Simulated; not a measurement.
# TiO2: response to strain

Aim: deform TiO2 (equal xx and yy strain of +3 %) and compute stress, forces and field gradients with LAPW, PAW and all-electron datasets made for the crystal.

Program: an electronic-structure code. Level of theory: DFT LDA, scalar-relativistic. These are calculated values, not measurements.

## 1. The structure to begin with

It takes space group P4_2/mnm (No. 136, tetragonal). The conventional cell has a = 4.594 Å, b = 4.594 Å, c = 2.959 Å, α = 90.00°, β = 90.00°, γ = 90.00°. Ti (site symmetry mmm) has 6 O at 1.94 to 1.99 Å as nearest neighbours. Around O (site symmetry m2m) lie 3 Ti at 1.94 to 1.99 Å.

Structure file:

```cif
data_structure
_symmetry_space_group_name_H-M 'P 1'
_symmetry_Int_Tables_number 1
_cell_length_a 4.5940
_cell_length_b 4.5940
_cell_length_c 2.9590
_cell_angle_alpha 90.000
_cell_angle_beta 90.000
_cell_angle_gamma 90.000
_cell_volume 62.45
loop_
_atom_site_label
_atom_site_type_symbol
_atom_site_fract_x
_atom_site_fract_y
_atom_site_fract_z
_atom_site_occupancy
Ti1 Ti 0.00000 0.00000 0.00000 1
Ti2 Ti 0.50000 0.50000 0.50000 1
O1 O 0.30600 0.30600 0.00000 1
O2 O 0.19400 0.80600 0.50000 1
O3 O 0.69400 0.69400 0.00000 1
O4 O 0.80600 0.19400 0.50000 1
```

Atoms are numbered in the order of the input: Ti1, Ti2, O3, O4, O5, O6.

## 2. The deformed structure

Space group P4_2/mnm before, P4_2/mnm after.

## 3. Full-potential LAPW

Contents of input.yaml:

```yaml
crystal:
  lattice:
    - [4.73182, 0.0, 0.0]
    - [0.0, 4.73182, 0.0]
    - [0.0, 0.0, 2.959]
  atoms:
    - { symbol: Ti, position: [0.0, 0.0, 0.0] }
    - { symbol: Ti, position: [0.5, 0.5, 0.5] }
    - { symbol: O, position: [0.306, 0.306, 0.0] }
    - { symbol: O, position: [0.194, 0.806, 0.5] }
    - { symbol: O, position: [0.694, 0.694, 0.0] }
    - { symbol: O, position: [0.806, 0.194, 0.5] }
kpoints:
  mp_grid: { grid: [7, 7, 10] }
  band_path:
    path:
      - [0.0, 0.0, 0.0]
      - [0.0, 0.5, 0.0]
      - [0.5, 0.5, 0.0]
      - [0.0, 0.0, 0.0]
      - [0.0, 0.0, 0.5]
      - [0.0, 0.5, 0.5]
      - [0.5, 0.5, 0.5]
      - [0.0, 0.0, 0.5]
      - [0.0, 0.5, 0.0]
    npoints: 5
scf:
  occupations: { method: fermi_dirac, width: 0.05 }
hamiltonian:
  xc: lda
  pseudopotentials: { kind: all_electron, lapw: { basis_error: 0.0005 } }
output:
  forces: true
  stress: true
  eigenvalues: true
```

Launch:

```console
> dft run input.yaml --threads 2 --pin off --max-ram 8192MiB --backend cpu --events-out ev --progress --plain --runs-dir out
```

Output:

```text
LAPW: plane waves up to 10.665 Å⁻¹, error target 5.0e-4 eV per atom; small_component_spin mean_spin; O in spheres of 0.917 Å, 8 of its electrons in bands, Dirac shells []; Ti in spheres of 1.052 Å, 20 of its electrons in bands, Dirac shells []
Engine: dft
Pseudopotentials: kind: all_electron
Pseudopotential: Ti, LAPW, valence charge 20, Koelling and Harmon's equation, gaussian nucleus
Pseudopotential: O, LAPW, valence charge 8, Koelling and Harmon's equation, gaussian nucleus
Functional definition: SPW92
  exchange = slater_x
  correlation = pw_c
Crystal: 6 atoms, lattice volume = 66.252 Å³
Basis set: ecut = 433.3625308077961 eV, 1351 PW (Γ), exchange–correlation at level 2
Bands: 44, of which v1, the nominal top of the filled ones, is band 36 counted from 1 (35 counted from 0)
Symmetry: 16 space group operations
Space group: P42/mnm (ITA 136), of the structure as read, at distance tolerance 4.0e-5 Å
k-points: 60 of 490
Non-local potential: Ti, projectors of the file, none
Non-local potential: O, projectors of the file, none
Initial density: superposition of atomic densities (chi_scale 0.1, normalization cell, long waves kept (reshape's long-wave potential 0.00 eV rms))
Initial wavefunctions: plane waves of lowest kinetic energy (no species holds an atomic orbital)
Functional: x = slater, c = lda
iter 1 solved again at ethr=2.70e-2 eV; its pass at ethr=1.00e-1 eV (dr2=1.95e1 eV) is discarded
SCF iter   1: F=—  HF=-54530.879869 eV  |F-HF|=—  |Δ(HF+E_count)|=         —  Δρ=1.63e-1  dr2=1.95e1  ethr=2.70e-2  ⟨swp⟩=2.0  Hψ=16997  notcnv=0
preconditioner: auto → Resta (q_TF=auto, 2.766 Å⁻¹)  ε∞=3.5  [insulator: Δε(μ)=5.782 eV  Ē_g=19.188 eV  σ=0.050 eV  W_gap=1.00  n_scr=22 (ndim 8)  ℏωp=30.3 eV  f_vac=0.000  D(μ)=0.00/eV (n_scr^D=0)  ε∞_Penn≈3.5]
SCF iter   2: F=—  HF=-54526.766402 eV  |F-HF|=—  |Δ(HF+E_count)|=    4.11e0  Δρ=1.54e-1  dr2=1.99e1  ethr=2.70e-2  ⟨swp⟩=3.0  Hψ=8483  notcnv=0
preconditioner: auto → Kerker (q_TF=auto, 2.766 Å⁻¹)  [metal: Δε(μ)=0.032 eV  Ē_g=8.069 eV  σ=0.050 eV  W_gap=0.15  n_scr=22 (ndim 8)  ℏωp=25.8 eV  f_vac=0.034 (ignored in choosing the arm: the first look at the density read no void)  D(μ)=1.50/eV (n_scr^D=8)]
iter 3 solved again at ethr=2.49e-3 eV; its pass at ethr=2.70e-2 eV (dr2=1.79e0 eV) is discarded
SCF iter   3: F=—  HF=-54521.978005 eV  |F-HF|=—  |Δ(HF+E_count)|=    4.79e0  Δρ=4.94e-2  dr2=1.79e0  ethr=2.49e-3  ⟨swp⟩=2.0  Hψ=13676  notcnv=0
SCF iter   4: F=—  HF=-54521.624204 eV  |F-HF|=—  |Δ(HF+E_count)|=         —  Δρ=2.62e-2  dr2=4.86e-1  ethr=2.49e-3  ⟨swp⟩=2.0  Hψ=8172  notcnv=0
the basis was enlarged: its passes take 421.5 KiB over the memory plan, 2 of 2 planned eigensolver slots
SCF iter   5: F=—  HF=-54521.703605 eV  |F-HF|=—  |Δ(HF+E_count)|=   7.94e-2  Δρ=2.38e-2  dr2=4.86e-1  ethr=6.75e-4  ⟨swp⟩=2.4  Hψ=8616  notcnv=0  recentre
SCF iter   6: F=—  HF=-54521.549537 eV  |F-HF|=—  |Δ(HF+E_count)|=   1.54e-1  Δρ=8.74e-3  dr2=5.20e-2  ethr=6.75e-4  ⟨swp⟩=2.0  Hψ=7861  notcnv=0
SCF iter   7: F=—  HF=-54521.542511 eV  |F-HF|=—  |Δ(HF+E_count)|=   7.03e-3  Δρ=3.84e-3  dr2=1.60e-2  ethr=7.22e-5  ⟨swp⟩=2.0  Hψ=8124  notcnv=0
SCF iter   8: F=—  HF=-54521.541342 eV  |F-HF|=—  |Δ(HF+E_count)|=   1.17e-3  Δρ=4.35e-3  dr2=1.87e-2  ethr=2.23e-5  ⟨swp⟩=2.0  Hψ=8100  notcnv=0
SCF iter   9: F=—  HF=-54521.535230 eV  |F-HF|=—  |Δ(HF+E_count)|=   6.11e-3  Δρ=7.66e-4  dr2=6.84e-4  ethr=2.23e-5  ⟨swp⟩=2.0  Hψ=8000  notcnv=0
SCF iter  10: F=—  HF=-54521.535065 eV  |F-HF|=—  |Δ(HF+E_count)|=   1.65e-4  Δρ=2.53e-4  dr2=7.62e-5  ethr=9.50e-7  ⟨swp⟩=2.0  Hψ=8100  notcnv=0
SCF iter  11: F=—  HF=-54521.535048 eV  |F-HF|=—  |Δ(HF+E_count)|=   1.68e-5  Δρ=4.74e-5  dr2=1.25e-6  ethr=1.06e-7  ⟨swp⟩=2.0  Hψ=8100  notcnv=0
SCF iter  12: F=-54521.535048 eV  HF=-54521.535048 eV  |F-HF|=5.20e-8  |Δ(HF+E_count)|=   1.82e-7  Δρ=1.35e-5  dr2=9.75e-8  ethr=1.73e-9  ⟨swp⟩=2.0  Hψ=8100  notcnv=0
SCF 1 converged in 12 iterations: F = -54521.535048 eV  dr2 = 9.75e-8
NSCF: frozen V_eff on 41 k-points
SCF converged after 12 iterations
Free energy (F): -54521.535048 eV
Harris-Foulkes:  -54521.535048 eV  (|F-HF|=5.20e-8)
Internal energy: -54521.535048 eV  (E = F + TS)
E sigma→0 (E₀):  -54521.535048 eV
Fermi energy:    8.907682 eV
--- Per-component energies (eV) ---
  E_band       = -11621.512832
  E_kinetic    = 54893.057714
  E_xc         = -3070.371849
  E_electrostatic = -106344.220912  (all electrons and nuclei)
  E_smearing   = -0.000000  (= −TS)
  E_closure    = 0.000000  (closes the sum)
  E_atoms      = -54464.972173  (free atoms, spherical and without spin; not in F)
  Σ components = -54521.535048   (vs F -54521.535048, Δ=0.00e0)
  Basis errors (estimates in eV, not in F): energy 2.0e-4 per atom: plane waves 1.8e-4 (1.1e-4 summed), levels above the bands 1.0e-44, relativity 9.9e-9, radial functions 1.5e-5, core shells 1.3e-12; eigenvalues (radial functions only) 1.1e-6; not estimated: angular momenta, meshes, grids; target (lapw.basis_error) 5.0e-4; muffin-tin radii O 0.917 Å, Ti 1.052 Å
--- Forces (eV/Å), atoms counted from 1 ---
  atom   1  Ti     0.00000000     0.00000000     0.00000000
  atom   2  Ti     0.00000000    -0.00000000     0.00000000
  atom   3  O      0.19058527     0.19058527     0.00000000
  atom   4  O     -0.19058527     0.19058527     0.00000000
  atom   5  O     -0.19058527    -0.19058527     0.00000000
  atom   6  O      0.19058527    -0.19058527     0.00000000
  max |Σ_I F_I| component: 2.78e-17 eV/Å
--- Stress (GPa, compression-positive) ---
      -18.514632       0.000000       0.000000
        0.000000     -18.514632       0.000000
        0.000000       0.000000     -18.000335
  P = ⅓ Tr σ = -18.3432 GPa (-183.432 kbar)
--- Band table (eV; the first three rows and the last of 60) ---
  k-point 0: bands = ["-521.9973", "-521.9973", "-492.4531", "-492.4531", "-492.4531", "-492.4531", "-430.4127", "-430.4127", "-430.4066", "-430.4066", "-430.4015", "-430.4015", "-48.2537", "-48.2412", "-24.8430", "-24.8430", "-24.7093", "-24.7093", "-24.6673", "-24.6427", "-9.5349", "-8.4215", "-7.7844", "-7.7844", "2.5379", "3.0326", "3.4843", "4.5390", "4.5390", "5.5739", "5.5739", "6.3608", "7.4867", "7.6550", "7.6550", "8.0345", "9.8071", "10.0478", "10.4518", "10.4878", "10.4878", "12.0996", "12.3962", "14.4269"]
  k-point 1: bands = ["-521.9973", "-521.9973", "-492.4531", "-492.4531", "-492.4531", "-492.4531", "-430.4127", "-430.4127", "-430.4066", "-430.4066", "-430.4015", "-430.4015", "-48.2495", "-48.2376", "-24.8326", "-24.8326", "-24.7099", "-24.7069", "-24.7069", "-24.6871", "-9.4324", "-8.3613", "-7.8296", "-7.8296", "2.6855", "3.1459", "3.5986", "4.3788", "4.3788", "5.8127", "5.8127", "6.0341", "7.0515", "7.4629", "7.4629", "8.0175", "10.0625", "10.1603", "10.3641", "10.6025", "10.6025", "12.2559", "12.3160", "14.2745"]
  k-point 2: bands = ["-521.9973", "-521.9973", "-492.4531", "-492.4531", "-492.4531", "-492.4531", "-430.4127", "-430.4127", "-430.4066", "-430.4066", "-430.4015", "-430.4015", "-48.2383", "-48.2282", "-24.8202", "-24.8048", "-24.8048", "-24.8018", "-24.7010", "-24.7010", "-9.1524", "-8.2122", "-7.9478", "-7.9478", "3.0891", "3.4457", "3.9356", "4.1896", "4.1896", "5.3142", "6.1610", "6.2080", "6.2080", "6.9664", "6.9664", "7.8952", "10.1960", "10.3762", "10.5398", "10.8833", "10.8833", "12.0823", "12.6106", "14.0178"]
  k-point 59: bands = ["-521.9973", "-521.9973", "-492.4531", "-492.4531", "-492.4531", "-492.4531", "-430.4127", "-430.4127", "-430.4066", "-430.4066", "-430.4015", "-430.4015", "-48.2062", "-48.2062", "-25.0962", "-25.0953", "-24.7144", "-24.7132", "-24.7044", "-24.7042", "-8.3764", "-8.3302", "-8.0123", "-7.9633", "3.4549", "3.6872", "3.7259", "3.9290", "4.6829", "4.8271", "5.3473", "5.3994", "6.9015", "6.9216", "7.3064", "7.3893", "10.2941", "10.4964", "11.0892", "11.2439", "11.2483", "11.2909", "13.2500", "13.5357"]
```

It took 39 s on 2 threads of Intel Xeon 6975P-C (Granite Rapids), shared host; peak memory 0.85 GiB.

In short: pressure -18.34 GPa; gap 1.77 eV, direct at Γ; largest force 0.270 eV/Å.

## 4. PAW on the default files

Contents of input.yaml:

```yaml
crystal:
  lattice:
    - [4.73182, 0.0, 0.0]
    - [0.0, 4.73182, 0.0]
    - [0.0, 0.0, 2.959]
  atoms:
    - { symbol: Ti, position: [0.0, 0.0, 0.0] }
    - { symbol: Ti, position: [0.5, 0.5, 0.5] }
    - { symbol: O, position: [0.306, 0.306, 0.0] }
    - { symbol: O, position: [0.194, 0.806, 0.5] }
    - { symbol: O, position: [0.694, 0.694, 0.0] }
    - { symbol: O, position: [0.806, 0.194, 0.5] }
kpoints:
  mp_grid: { grid: [7, 7, 10] }
scf:
  occupations: { method: fermi_dirac, width: 0.05 }
hamiltonian:
  xc: lda
  pseudopotentials: { kind: paw }
output:
  forces: true
  stress: true
  eigenvalues: true
  efg: { contact_densities: true }
  write_density: true
  write_potential: true
  elf: true
  volumetric_format: npy
```

Launch:

```console
> dft run input.yaml --threads 2 --pin off --max-ram 8192MiB --backend cpu --events-out ev --progress --plain --runs-dir out
```

Output:

```text
Engine: dft
Pseudopotentials: kind: paw
Pseudopotential: Ti, paw, valence charge 12, recommended cutoff 420 eV (normal)
Pseudopotential: O, paw, valence charge 6, recommended cutoff 420 eV (normal)
Functional definition: SPW92
  exchange = slater_x
  correlation = pw_c
Crystal: 6 atoms, lattice volume = 66.252 Å³
Basis set: ecut = 420 eV, 1281 PW (Γ)
Bands: 30, of which v1, the nominal top of the filled ones, is band 24 counted from 1 (23 counted from 0)
Symmetry: 16 space group operations
Space group: P42/mnm (ITA 136), of the structure as read, at distance tolerance 4.0e-5 Å
k-points: 60 of 490
Non-local potential: Ti, projectors of the file, l = 0: 3, l = 1: 2, l = 2: 3, l = 3: 1
Non-local potential: O, projectors of the file, l = 0: 2, l = 1: 2, l = 2: 1
PAW form: soft (Blöchl's): semilocal exchange-correlation on the pseudo side does not see the compensation charge
PAW frozen core: Ti, regenerated for the run's functional, and the local potential with it (the file was generated under x = pbe(κ = 0.804, μ = 0.2195149727645171), c = pbe(β = 0.06672455060314922))
PAW frozen core: O, regenerated for the run's functional, and the local potential with it (the file was generated under x = pbe(κ = 0.804, μ = 0.2195149727645171), c = pbe(β = 0.06672455060314922))
PAW one-centre angular grid: Ti, 590 points (default); XC on 64 Gauss nodes
PAW one-centre angular grid: O, 110 points (default); XC on 64 Gauss nodes
Initial density: superposition of atomic densities (neutral atoms: chi_scale 0, normalization atom), corrected by the library's trained network
Initial wavefunctions: pseudopotential atomic-orbital guess
Functional: x = slater, c = lda
SCF iter   1: F=—  HF=-7130.102421 eV  |F-HF|=—  |Δ(HF+E_count)|=         —  Δρ=2.45e-2  dr2=3.90e-1  ethr=1.77e-3  ⟨swp⟩=5.0  Hψ=7175  notcnv=0
preconditioner: auto → Resta (q_TF=auto, 2.586 Å⁻¹)  ε∞=9.5  [insulator: Δε(μ)=1.523 eV  Ē_g=8.851 eV  σ=0.050 eV  W_gap=1.00  n_scr=18 (ndim 8)  ℏωp=25.8 eV  f_vac=0.034  D(μ)=0.00/eV (n_scr^D=0)  ε∞_Penn≈9.5]
SCF iter   2: F=—  HF=-7130.052713 eV  |F-HF|=—  |Δ(HF+E_count)|=   4.97e-2  Δρ=1.51e-2  dr2=1.27e-1  ethr=8.12e-4  ⟨swp⟩=2.0  Hψ=3250  notcnv=0  defer=47
SCF iter   3: F=—  HF=-7130.030783 eV  |F-HF|=—  |Δ(HF+E_count)|=   2.19e-2  Δρ=3.94e-3  dr2=7.30e-3  ethr=2.64e-4  ⟨swp⟩=2.0  Hψ=2777  notcnv=0  defer=47
SCF iter   4: F=—  HF=-7130.028732 eV  |F-HF|=—  |Δ(HF+E_count)|=   2.05e-3  Δρ=8.38e-4  dr2=3.90e-4  ethr=1.52e-5  ⟨swp⟩=2.0  Hψ=3362  notcnv=0  defer=47
SCF iter   5: F=—  HF=-7130.028693 eV  |F-HF|=—  |Δ(HF+E_count)|=   3.91e-5  Δρ=2.04e-4  dr2=3.30e-5  ethr=8.13e-7  ⟨swp⟩=2.2  Hψ=2453  notcnv=0  defer=47
SCF iter   6: F=—  HF=-7130.028693 eV  |F-HF|=—  |Δ(HF+E_count)|=   4.80e-7  Δρ=4.58e-5  dr2=1.26e-6  ethr=6.87e-8  ⟨swp⟩=2.3  Hψ=2633  notcnv=0  defer=47
SCF iter   7: F=-7130.028693 eV  HF=-7130.028693 eV  |F-HF|=6.40e-9  |Δ(HF+E_count)|=   1.63e-7  Δρ=9.67e-6  dr2=7.58e-8  ethr=2.08e-10  ⟨swp⟩=8.9  Hψ=11879  notcnv=0
SCF 1 converged in 7 iterations: F = -7130.028693 eV  dr2 = 7.58e-8
SCF converged after 7 iterations
Free energy (F): -7130.028693 eV
Harris-Foulkes:  -7130.028693 eV  (|F-HF|=6.40e-9)
Internal energy: -7130.028693 eV  (E = F + TS)
E sigma→0 (E₀):  -7130.028693 eV
Fermi energy:    8.649221 eV
--- Per-component energies (eV) ---
  E_band       = -441.497160
  E_kinetic    = 1231.934989
  E_local      = -3211.260291  (includes V_loc(G=0)·N_el)
  E_nonlocal   = 211.216932
  E_hartree    = 1210.683465
  E_xc         = -482.726809
  E_vxc        = -615.409856  (∫ρ·V_xc dr)
  E_paw        = -2579.171433  (= ΣΔE_a)
  E_vpaw       = -479.359324  (= ΣTr[D̂ρ^β])
  E_aug_tail   = 0.010305  (compensation charges beyond the density's cutoff)
  E_ewald      = -3511.755437
  E_core_change = 1.039587  (= ΣΔE_core)
  E_smearing   = -0.000000  (= −TS)
  E_closure    = 0.000000  (closes the sum)
  Σ components = -7130.028693   (vs F -7130.028693, Δ=0.00e0)
--- Forces (eV/Å), atoms counted from 1 ---
  atom   1  Ti     0.00000000    -0.00000000     0.00000000
  atom   2  Ti    -0.00000000     0.00000000     0.00000000
  atom   3  O      0.19439511     0.19439511     0.00000000
  atom   4  O     -0.19439511     0.19439511     0.00000000
  atom   5  O     -0.19439511    -0.19439511     0.00000000
  atom   6  O      0.19439511    -0.19439511     0.00000000
  max |Σ_I F_I| component: 8.33e-17 eV/Å
--- Stress (GPa, compression-positive) ---
      -18.670599       0.000000       0.000000
        0.000000     -18.670599       0.000000
        0.000000       0.000000     -18.244540
  P = ⅓ Tr σ = -18.5286 GPa (-185.286 kbar)
--- PAW observables at the nuclei: V_zz in 10²¹ V/m², potentials from the cell's mean, atoms counted from 1 ---
  atom   1  Ti V_zz =    +3.561525   η = 0.4996   by run symmetry: allowed
            electrostatic potential = -2525.648950 V   contact ρ = 56425.404005 e/Å³
  atom   2  Ti V_zz =    +3.561525   η = 0.4996   by run symmetry: allowed
            electrostatic potential = -2525.648950 V   contact ρ = 56425.404005 e/Å³
  atom   3  O  V_zz =    +2.577132   η = 0.5444   by run symmetry: allowed
            electrostatic potential = -623.242454 V   contact ρ = 2125.453221 e/Å³
  atom   4  O  V_zz =    +2.577132   η = 0.5444   by run symmetry: allowed
            electrostatic potential = -623.242454 V   contact ρ = 2125.453221 e/Å³
  atom   5  O  V_zz =    +2.577132   η = 0.5444   by run symmetry: allowed
            electrostatic potential = -623.242454 V   contact ρ = 2125.453221 e/Å³
  atom   6  O  V_zz =    +2.577132   η = 0.5444   by run symmetry: allowed
            electrostatic potential = -623.242454 V   contact ρ = 2125.453221 e/Å³
--- Band table (eV; the first three rows and the last of 60) ---
  k-point 0: bands = ["-48.5223", "-48.5099", "-25.1055", "-25.1055", "-24.9716", "-24.9716", "-24.9328", "-24.9077", "-9.7951", "-8.6782", "-8.0422", "-8.0422", "2.2818", "2.7757", "3.2290", "4.2813", "4.2813", "5.3159", "5.3159", "6.1024", "7.2281", "7.3972", "7.3972", "7.7748", "9.5501", "9.7902", "10.1925", "10.2275", "10.2275", "11.8392"]
  k-point 1: bands = ["-48.5181", "-48.5063", "-25.0951", "-25.0951", "-24.9754", "-24.9691", "-24.9691", "-24.9521", "-9.6925", "-8.6182", "-8.0873", "-8.0873", "2.4289", "2.8885", "3.3431", "4.1210", "4.1210", "5.5547", "5.5547", "5.7763", "6.7933", "7.2047", "7.2047", "7.7578", "9.8047", "9.9021", "10.1050", "10.3423", "10.3423", "11.9952"]
  k-point 2: bands = ["-48.5069", "-48.4969", "-25.0855", "-25.0673", "-25.0673", "-25.0667", "-24.9632", "-24.9632", "-9.4122", "-8.4693", "-8.2053", "-8.2053", "2.8321", "3.1881", "3.6800", "3.9318", "3.9318", "5.0570", "5.9030", "5.9497", "5.9497", "6.7082", "6.7082", "7.6359", "9.9373", "10.1168", "10.2806", "10.6229", "10.6229", "11.8205"]
  k-point 59: bands = ["-48.4747", "-48.4747", "-25.3610", "-25.3601", "-24.9764", "-24.9753", "-24.9670", "-24.9668", "-8.6334", "-8.5871", "-8.2705", "-8.2215", "3.1985", "3.4312", "3.4684", "3.6718", "4.4247", "4.5692", "5.0881", "5.1404", "6.6442", "6.6641", "7.0474", "7.1304", "10.0359", "10.2378", "10.8285", "10.9791", "10.9836", "11.0301"]
```

Run time: 3.4 s. Hardware: 2 threads of Intel Xeon 6975P-C (Granite Rapids), shared host; peak memory 0.48 GiB.

Result: pressure -18.53 GPa; gap on the k mesh 1.78 eV; largest force 0.275 eV/Å; Vzz Ti1 3.56 (η = 0.50), O3 2.58 (η = 0.54) (10²¹ V/m²).

Density in a lattice plane of the grid's cell (edges 4.73 and 4.73 Å, at 0.000 of the third edge), which holds Ti and O.

Values in e/Å³, 12 rows by 12 columns:
```
7.26 4.15 0.53 0.11 0.05 0.04 0.05 0.13 0.23 0.29 0.67 4.29
1.02 0.53 0.19 0.10 0.06 0.06 0.16 0.56 1.30 1.20 0.62 0.67
0.14 0.11 0.10 0.08 0.06 0.10 0.36 1.99 5.86 4.79 1.20 0.29
0.07 0.05 0.06 0.06 0.07 0.12 0.46 2.56 6.93 5.86 1.30 0.23
0.04 0.04 0.06 0.10 0.12 0.15 0.32 1.05 2.56 1.99 0.56 0.13
0.03 0.05 0.16 0.36 0.46 0.32 0.24 0.32 0.46 0.36 0.16 0.05
0.04 0.13 0.56 1.99 2.56 1.05 0.32 0.15 0.12 0.10 0.06 0.04
0.07 0.23 1.30 5.86 6.93 2.56 0.46 0.12 0.07 0.06 0.06 0.05
0.14 0.29 1.20 4.79 5.86 1.99 0.36 0.10 0.06 0.08 0.10 0.11
1.02 0.67 0.62 1.20 1.30 0.56 0.16 0.06 0.06 0.10 0.19 0.53
7.26 4.29 0.67 0.29 0.23 0.13 0.05 0.04 0.05 0.11 0.53 4.15
9.98 7.26 1.02 0.14 0.07 0.04 0.03 0.04 0.07 0.14 1.02 7.26
```
Columns run along the first of these edges and rows up along the second, over one cell in 12 and 12 even steps from the bottom left corner. Atoms in the plane (fractional): Ti at (0.00, 0.00), O at (0.31, 0.31), O at (0.69, 0.69).

ELF in the same plane.

Values, 12 rows by 12 columns:
```
0.50 0.64 0.21 0.04 0.03 0.02 0.07 0.36 0.51 0.27 0.22 0.69
0.39 0.21 0.05 0.05 0.03 0.04 0.39 0.75 0.82 0.82 0.36 0.22
0.04 0.04 0.05 0.05 0.03 0.09 0.64 0.82 0.60 0.72 0.82 0.27
0.06 0.03 0.03 0.03 0.04 0.13 0.65 0.80 0.38 0.60 0.82 0.51
0.03 0.02 0.04 0.09 0.13 0.10 0.35 0.75 0.80 0.82 0.75 0.36
0.01 0.07 0.39 0.64 0.65 0.35 0.11 0.35 0.65 0.64 0.39 0.07
0.03 0.36 0.75 0.82 0.80 0.75 0.35 0.10 0.13 0.09 0.04 0.02
0.06 0.51 0.82 0.60 0.38 0.80 0.65 0.13 0.04 0.03 0.03 0.03
0.04 0.27 0.82 0.72 0.60 0.82 0.64 0.09 0.03 0.05 0.05 0.04
0.39 0.22 0.36 0.82 0.82 0.75 0.39 0.04 0.03 0.05 0.05 0.21
0.50 0.69 0.22 0.27 0.51 0.36 0.07 0.02 0.03 0.04 0.21 0.64
0.00 0.50 0.39 0.04 0.06 0.03 0.01 0.03 0.06 0.04 0.39 0.50
```
Columns run along the first of these edges and rows up along the second, over one cell in 12 and 12 even steps from the bottom left corner. Atoms in the plane (fractional): Ti at (0.00, 0.00), O at (0.31, 0.31), O at (0.69, 0.69).

Both are smooth fields of the valence electrons: close to the nuclei they are not physical.

The highest ELF values outside the cores: 0.83 in the shell around O, 0.7 Å from O.

[end of part 1 of 2]
